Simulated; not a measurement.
# CH₅B₂Cl: single points with varied inputs, part 2 of 2

Gaussian basis; the settings change from run to run.

**7. HSE06/cc-pVTZ**

This run has multiplicity 3, restricted open-shell orbitals, atoms shaken by 0.03 Å, D4 dispersion.

The input, in.yaml:

```yaml
crystal:
  periodic: [false, false, false]
  atoms:
    - {symbol: B, position_ang: [-0.701873, 1.126535, 0.038249]}
    - {symbol: C, position_ang: [0.089671, -0.091046, 0.633716]}
    - {symbol: B, position_ang: [0.559563, -0.986601, -0.566608]}
    - {symbol: Cl, position_ang: [-0.140054, -2.597271, -0.874696]}
    - {symbol: H, position_ang: [-0.053963, 1.907830, -0.670980]}
    - {symbol: H, position_ang: [-1.781410, 1.348261, 0.299733]}
    - {symbol: H, position_ang: [1.011243, 0.388815, 1.024805]}
    - {symbol: H, position_ang: [-0.470541, -0.599180, 1.434006]}
    - {symbol: H, position_ang: [1.425278, -0.611747, -1.312417]}
basis:
  gaussian: {orbitals: cc-pVTZ}
magnetization: {spin_polarized: false, initial_magnetization: 2}
hamiltonian: {xc: {name: HSE06}, dispersion: d4}
```

On the command line:

```console
dft run in.yaml --threads 2 --pin off --events-out ev --progress --plain --max-ram 4352MiB
```

Standard output, shortened:

```text
Functional definition: HSE06
  name "HSE06"
  cite "Heyd, Scuseria & Ernzerhof, J. Chem. Phys. 118, 8207 (2003) doi:10.1063/1.1564060"
  cite "Krukau, Vydrov, Izmaylov & Scuseria, J. Chem. Phys. 125, 224106 (2006) doi:10.1063/1.2404663"
  cite "Heyd & Scuseria, J. Chem. Phys. 120, 7274 (2004) doi:10.1063/1.1668634"
  cite "Ernzerhof & Perdew, J. Chem. Phys. 109, 3313 (1998) doi:10.1063/1.476928"
  cite "Perdew, Burke & Ernzerhof, Phys. Rev. Lett. 77, 3865 (1996) doi:10.1103/PhysRevLett.77.3865"
  parent pbe
[...]
  # The whole range is PBE's own exchange, as in plane waves. The composition of these papers is wPBEh.
[...]
1196 factors; their error is unknown
103 factors; integrals over basis functions are off by at most 3.7e-7 eV
[...]
mean field -14982.82995269 eV, -550.6088450346 hartree, gradient 1.2e-5 eV, S^2 2.000000; 9 other end points of the search recorded, 0 dependent functions left out
reference -14982.82999626 eV, -550.6088466355 hartree; 20, 18 occupied and 174, 176 virtual orbitals, 1196 factors
Total energy: -14982.95221796 eV, -550.6133382002 hartree
```

Wall time 27 s (2 threads of Arm Neoverse V1, shared host); peak memory 0.69 GiB.

**8. wB97X-V/def2-mTZVP**

The input, in.yaml:

```yaml
crystal:
  periodic: [false, false, false]
  atoms:
    - {symbol: B, position_ang: [-0.636656, 1.154846, 0.049426]}
    - {symbol: C, position_ang: [0.107040, -0.080962, 0.628003]}
    - {symbol: B, position_ang: [0.576168, -0.961281, -0.557352]}
    - {symbol: Cl, position_ang: [-0.128037, -2.535984, -0.849158]}
    - {symbol: H, position_ang: [-0.060531, 1.908502, -0.680613]}
    - {symbol: H, position_ang: [-1.785772, 1.362934, 0.306874]}
    - {symbol: H, position_ang: [1.049880, 0.334281, 1.023431]}
    - {symbol: H, position_ang: [-0.442751, -0.625838, 1.393926]}
    - {symbol: H, position_ang: [1.409160, -0.602800, -1.331836]}
basis:
  gaussian: {orbitals: def2-mTZVP}
hamiltonian: {xc: {name: wB97X-V}}
output: {forces: true}
```

Launched as before.

Standard output, shortened:

```text
Functional definition: wB97X-V
  name "wB97X-V"
  cite "Mardirossian & Head-Gordon, Phys. Chem. Chem. Phys. 16, 9904 (2014) doi:10.1039/C3CP54374A"
  cite "Becke, J. Chem. Phys. 107, 8554 (1997) doi:10.1063/1.475007"
  cite "Vydrov & Van Voorhis, J. Chem. Phys. 133, 244103 (2010) doi:10.1063/1.3521275"
[...]
      + integral(e_c_pw_opposite_spin*poly(b97_u_opposite, cos0, cos1)) + vv10(b, c)
895 factors; integrals over basis functions are off by at most 9.5e-4 eV
255 factors; integrals over basis functions are off by at most 7.6e-6 eV
[...]
mean field -14992.64741525 eV, -550.9696301292 hartree, gradient 3.5e-5 eV, S^2 0.000000; 0 other end points of the search recorded, 0 dependent functions left out
[...]
reference -14992.64741312 eV, -550.9696300507 hartree; 19, 19 occupied and 75, 75 virtual orbitals, 895 factors
Total energy: -14992.64741312 eV, -550.9696300507 hartree
Atom 0 at    -0.636656     1.154846     0.049426 Å, force    -0.159660     0.172200    -0.062814 eV/Å
Atom 1 at     0.107040    -0.080962     0.628003 Å, force     0.128016    -0.003832     0.039598 eV/Å
Atom 2 at     0.576168    -0.961281    -0.557352 Å, force     0.164772     0.145616    -0.085675 eV/Å
Atom 3 at    -0.128037    -2.535984    -0.849158 Å, force    -0.118598    -0.289622    -0.065818 eV/Å
Atom 4 at    -0.060531     1.908502    -0.680613 Å, force    -0.007872    -0.005960     0.009033 eV/Å
Atom 5 at    -1.785772     1.362934     0.306874 Å, force     0.014422     0.011998    -0.009691 eV/Å
Atom 6 at     1.049880     0.334281     1.023431 Å, force     0.010436    -0.011119     0.093140 eV/Å
Atom 7 at    -0.442751    -0.625838     1.393926 Å, force    -0.007487    -0.012896     0.059562 eV/Å
Atom 8 at     1.409160    -0.602800    -1.331836 Å, force    -0.024029    -0.006384     0.022665 eV/Å
Dipole moment:     0.118430     0.182753     0.183045 e Å
```

Run time: 7 s. Hardware: 2 threads of Arm Neoverse V1, shared host.

Largest force 0.320 eV/Å, dipole 1.37 D.

**9. BHLYP/def2-SVPD**

This run has a point charge of 0.50 e beside it, D3(BJ) with three-body dispersion.

Changes to in.yaml since step 8:

```diff
@@ -13,4 +13,4 @@
 basis:
-  gaussian: {orbitals: def2-mTZVP}
-hamiltonian: {xc: {name: wB97X-V}}
+  gaussian: {orbitals: def2-SVPD, point_charges: [{charge: 0.50, position_ang: [4.886, -0.525, 0.189]}]}
+hamiltonian: {xc: {name: BHLYP}, dispersion: d3bjatm}
 output: {forces: true}
```

Same command.

Standard output, shortened:

```text
Functional definition: BHLYP
  name "BHLYP"
  cite "Becke, J. Chem. Phys. 98, 1372 (1993) doi:10.1063/1.464304"
  cite "Becke, Phys. Rev. A 38, 3098 (1988) doi:10.1103/PhysRevA.38.3098"
  cite "Lee, Yang & Parr, Phys. Rev. B 37, 785 (1988) doi:10.1103/PhysRevB.37.785"
[...]
1240 factors; integrals over basis functions are off by at most 9.6e-4 eV
[...]
mean field -14987.41436197 eV, -550.7773189679 hartree, gradient 4.4e-5 eV, S^2 0.000000; 0 other end points of the search recorded, 0 dependent functions left out
[...]
reference -14987.41455072 eV, -550.7773259045 hartree; 19, 19 occupied and 108, 108 virtual orbitals, 1240 factors
Total energy: -14987.64666403 eV, -550.7858559112 hartree
Atom 0 at    -0.636656     1.154846     0.049426 Å, force    -0.184157     0.168624    -0.015114 eV/Å
Atom 1 at     0.107040    -0.080962     0.628003 Å, force     0.232468    -0.137255    -0.069244 eV/Å
Atom 2 at     0.576168    -0.961281    -0.557352 Å, force    -0.153060     0.078807     0.117748 eV/Å
Atom 3 at    -0.128037    -2.535984    -0.849158 Å, force    -0.006333    -0.131591    -0.052775 eV/Å
Atom 4 at    -0.060531     1.908502    -0.680613 Å, force     0.012576    -0.009156     0.004407 eV/Å
Atom 5 at    -1.785772     1.362934     0.306874 Å, force     0.056510    -0.006750    -0.015673 eV/Å
Atom 6 at     1.049880     0.334281     1.023431 Å, force    -0.075584     0.027976     0.075222 eV/Å
Atom 7 at    -0.442751    -0.625838     1.393926 Å, force     0.023946     0.017557    -0.013829 eV/Å
Atom 8 at     1.409160    -0.602800    -1.331836 Å, force     0.085848    -0.000674    -0.011533 eV/Å
Dipole moment:    -0.016212     0.178715     0.173340 e Å
```

Run time: 3 s. Hardware: 2 threads of Arm Neoverse V1, shared host.

Largest force 0.279 eV/Å, dipole 1.20 D.

**10. B3LYP5/def2-TZVPD**

Options: the search for lower states set to off.

Changes to in.yaml since step 9:

```diff
@@ -13,4 +13,4 @@
 basis:
-  gaussian: {orbitals: def2-SVPD, point_charges: [{charge: 0.50, position_ang: [4.886, -0.525, 0.189]}]}
-hamiltonian: {xc: {name: BHLYP}, dispersion: d3bjatm}
-output: {forces: true}
+  gaussian: {orbitals: def2-TZVPD}
+hamiltonian: {xc: {name: B3LYP5}}
+scf: {lower_state_search: off}
```

The command is unchanged.

Standard output, shortened:

```text
Functional definition: B3LYP5
  name "B3LYP5"
  cite "Stephens, Devlin, Chabalowski & Frisch, J. Phys. Chem. 98, 11623 (1994) doi:10.1021/j100096a001"
  cite "Becke, Phys. Rev. A 38, 3098 (1988) doi:10.1103/PhysRevA.38.3098"
  cite "Lee, Yang & Parr, Phys. Rev. B 37, 785 (1988) doi:10.1103/PhysRevB.37.785"
  cite "Vosko, Wilk & Nusair, Can. J. Phys. 58, 1200 (1980) doi:10.1139/p80-159"
[...]
1055 factors; their error is unknown
[...]
mean field -14992.45673207 eV, -550.9626226515 hartree, gradient 3.5e-6 eV, S^2 0.000000; 0 other end points of the search recorded, 0 dependent functions left out
reference -14992.45703214 eV, -550.9626336788 hartree; 19, 19 occupied and 183, 183 virtual orbitals, 1055 factors
Total energy: -14992.45703214 eV, -550.9626336788 hartree
Checks for a lower state left out: stability, starts, cluster_reference, orbital_swaps, neighbouring_geometries, increment
```

Run time: 2.2 s. Hardware: 2 threads of Arm Neoverse V1, shared host.

**11. All runs side by side**

| level | charge | multiplicity | geometry | functions | energy (eV) | time |
| --- | --- | --- | --- | --- | --- | --- |
| B3LYP/def2-mTZVPP | 0 | 1 | scaled | 109 | -14994.263 | 2.2 s |
| rPW86-PBE/pcseg-2 | 0 | 1 | scaled | 194 | -15005.779 | 6 s |
| BCCD(T)/6-31G | 0 | 1 | relaxed | 50 | -14962.802 | 2.3 s |
| wB97X-V/aug-cc-pVDZ | 0 | 1 | relaxed | 141 | -14992.196 | 9 s |
| LC-wPBE/aug-cc-pVTZ | 1 | 2 | shaken | 303 | -14979.063 | 39 s |
| HSE06/cc-pVTZ | 0 | 3 | shaken | 194 | -14982.952 | 27 s |
| wB97X-V/def2-mTZVP | 0 | 1 | relaxed | 94 | -14992.647 | 7 s |
| BHLYP/def2-SVPD | 0 | 1 | relaxed, point charge | 127 | -14987.647 | 3 s |
| B3LYP5/def2-TZVPD | 0 | 1 | relaxed | 202 | -14992.457 | 2.2 s |

**12. Summary of results**

This closing draws on all 2 parts.

```
                                         quantity                      value
                                             runs                          9
                                         quickest   B3LYP/def2-mTZVPP, 2.2 s
                                          slowest  LC-wPBE/aug-cc-pVTZ, 39 s
spread of total energies, same state and geometry                    29.8 eV
                  dipole, same state and geometry             1.36 to 1.37 D
```

**Reading.** Run time spans a factor of 18, from B3LYP/def2-mTZVPP to LC-wPBE/aug-cc-pVTZ. The jobs differ in tasks and options as well as level. At the PBE0-D4/def2-TZVP geometry and in the same state, runs without warnings or point charges leave forces up to 0.45 eV/Å (wB97X-V/aug-cc-pVDZ), against 4.4 eV/Å where the atoms were moved.
